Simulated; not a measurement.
## Molecular dynamics of HPb₈O₈F

Input:

```yaml
accuracy: low
crystal:
  lattice:
    - [5.62065, 0.0, 0.0]
    - [0.0, 10.0438, 0.0]
    - [0.0, 0.0, 18.215488]
  atoms:
    - { symbol: Pb, position: [0.75, 0.3822, 0.1320394] }
    - { symbol: Pb, position: [0.25, 0.1178, 0.1320394] }
    - { symbol: O, position: [0.0, 0.0, 0.0548983] }
    - { symbol: O, position: [0.5, 0.0, 0.0548983] }
    - { symbol: Pb, position: [0.25, 0.3822, 0.2863216] }
    - { symbol: Pb, position: [0.75, 0.1178, 0.2863216] }
    - { symbol: O, position: [0.5, 0.0, 0.2091805] }
    - { symbol: O, position: [0.0, 0.0, 0.2091805] }
    - { symbol: Pb, position: [0.75, 0.8822, 0.1320394] }
    - { symbol: Pb, position: [0.25, 0.6178, 0.1320394] }
    - { symbol: O, position: [0.0, 0.5, 0.0548983] }
    - { symbol: O, position: [0.5, 0.5, 0.0548983] }
    - { symbol: Pb, position: [0.25, 0.8822, 0.2863216] }
    - { symbol: Pb, position: [0.75, 0.6178, 0.2863216] }
    - { symbol: O, position: [0.5, 0.5, 0.2091805] }
    - { symbol: O, position: [0.0, 0.5, 0.2091805] }
    - { symbol: F, position: [0.0158852, 0.2370106, 0.5074056] }
    - { symbol: H, position: [0.038565, 0.1533384, 0.529365] }
basis:
  ecutwfc: 420.0
kpoints:
  mp_grid: { grid: [2, 1, 1] }
hamiltonian:
  xc: pbe
scf:
  occupations: { method: fermi_dirac, width: 0.05 }
  lower_state_search: "off"
md:
  timestep: 0.5
  n_steps: 500
  ensemble: nve
  initial_velocities: zero
  seed: 708081
  initial_site_velocities:
    - { site: 16, velocity: [0.017856, 0.0, -0.021279] }
    - { site: 17, velocity: [0.017856, 0.0, -0.021279] }
  constraints: [{ sites: [2, 3, 10, 11] }]
```

Command:

```bash
$ dft run input.yaml --threads 2 --pin off --max-ram 5120MiB --backend cpu --events-out ev --progress --plain --runs-dir out
```

It starts from an unrelaxed structure (largest force component 2.20 eV/Å).

Output, in part (step lines):

```
md step     0: t =     0.00 fs  T =   442.1 K  F+E_penalty+E_count = -100601.51082490 eV  E_kin = 0.799997 eV  conserved = -100600.71082805 eV  (13 SCF iters)
md step     1: t =     0.50 fs  T =   443.0 K  F+E_penalty+E_count = -100601.51255069 eV  E_kin = 0.801718 eV  conserved = -100600.71083274 eV  (6 SCF iters)
md step     2: t =     1.00 fs  T =   445.5 K  F+E_penalty+E_count = -100601.51705318 eV  E_kin = 0.806209 eV  conserved = -100600.71084428 eV  (6 SCF iters)
md step     3: t =     1.50 fs  T =   449.4 K  F+E_penalty+E_count = -100601.52415400 eV  E_kin = 0.813297 eV  conserved = -100600.71085722 eV  (7 SCF iters)
md step     4: t =     2.00 fs  T =   454.7 K  F+E_penalty+E_count = -100601.53365033 eV  E_kin = 0.822785 eV  conserved = -100600.71086556 eV  (7 SCF iters)
md step     5: t =     2.50 fs  T =   461.2 K  F+E_penalty+E_count = -100601.54540888 eV  E_kin = 0.834543 eV  conserved = -100600.71086581 eV  (3 SCF iters)
md step     6: t =     3.00 fs  T =   468.9 K  F+E_penalty+E_count = -100601.55942349 eV  E_kin = 0.848565 eV  conserved = -100600.71085878 eV  (2 SCF iters)
md step     7: t =     3.50 fs  T =   478.0 K  F+E_penalty+E_count = -100601.57580234 eV  E_kin = 0.864953 eV  conserved = -100600.71084956 eV  (4 SCF iters)
[... lines left out ...]
md step   499: t =   249.50 fs  T =   841.0 K  F+E_penalty+E_count = -100602.23273261 eV  E_kin = 1.521820 eV  conserved = -100600.71091260 eV  (4 SCF iters)
md step   500: t =   250.00 fs  T =   847.7 K  F+E_penalty+E_count = -100602.24501087 eV  E_kin = 1.534096 eV  conserved = -100600.71091510 eV  (9 SCF iters)
```

The steps, from the saved trajectory:

| time (fs) | T (K) | potential energy less start (eV) | conserved less start (meV/atom) |
| --- | --- | --- | --- |
| 0.0 | 442 | 0.000 | 0.00 |
| 8.0 | 615 | -0.313 | 0.00 |
| 16.0 | 983 | -0.978 | -0.01 |
| 24.0 | 1252 | -1.466 | -0.02 |
| 32.0 | 1229 | -1.425 | -0.02 |
| 40.0 | 1071 | -1.138 | 0.00 |
| 48.0 | 1170 | -1.317 | 0.00 |
| 56.0 | 1547 | -1.999 | -0.01 |
| 64.0 | 1884 | -2.609 | -0.02 |
| 72.0 | 1909 | -2.655 | -0.02 |
| 80.0 | 1648 | -2.182 | -0.01 |
| 88.0 | 1349 | -1.641 | 0.00 |
| 96.0 | 1216 | -1.401 | 0.00 |
| 104.0 | 1278 | -1.513 | -0.01 |
| 112.0 | 1446 | -1.817 | -0.01 |
| 120.0 | 1609 | -2.112 | -0.01 |
| 128.0 | 1644 | -2.175 | -0.01 |
| 136.0 | 1524 | -1.958 | -0.01 |
| 144.0 | 1363 | -1.667 | 0.00 |
| 152.0 | 1285 | -1.525 | 0.00 |
| 160.0 | 1309 | -1.569 | 0.00 |
| 168.0 | 1391 | -1.718 | -0.01 |
| 176.0 | 1454 | -1.832 | -0.01 |
| 184.0 | 1480 | -1.878 | -0.01 |
| 192.0 | 1439 | -1.805 | -0.01 |
| 200.0 | 1323 | -1.594 | -0.01 |
| 208.0 | 1169 | -1.315 | -0.01 |
| 216.0 | 1007 | -1.022 | -0.01 |
| 224.0 | 867 | -0.768 | 0.00 |
| 232.0 | 779 | -0.610 | 0.00 |
| 240.0 | 762 | -0.579 | 0.00 |
| 248.0 | 822 | -0.687 | 0.00 |

All steps were run. The conserved energy stayed within 0.02 meV per atom of its start (net change -0.0048 meV per atom), so the integration is sound. A run of 0.25 ps of so small a system gives no equilibrium averages. Limits of this set-up: coarse k mesh, thin slab, slab without dipole correction, no dispersion correction for a molecule that may bind weakly, low accuracy level.

Mean squared displacements from the first frame to the last: Pb 0.55 Å², O 0.78 Å², F 24.35 Å², H 13.94 Å².

Last frame:

```xyz
18
Lattice="5.6207 0.0000 0.0000 0.0000 10.0438 0.0000 0.0000 0.0000 18.2155" Properties=species:S:1:pos:R:3
Pb 4.223 3.531 1.564
Pb 1.409 1.524 1.511
O 0.000 0.000 1.000
O 2.810 0.000 1.000
Pb 1.332 3.538 4.841
Pb 4.248 1.622 5.066
O 2.769 0.097 5.083
O 0.009 -0.093 5.397
Pb 4.214 8.516 1.512
Pb 1.387 6.535 1.548
O 0.000 5.022 1.000
O 2.810 5.022 1.000
Pb 1.433 8.421 5.192
Pb 4.224 6.696 5.227
O 3.075 4.762 5.084
O 0.149 5.500 4.075
F 4.415 0.009 9.107
H 3.591 -0.053 9.547
```

Run time: 46 min on 2 threads of Arm Neoverse V1, on a shared host, peak memory 1.5 GiB.
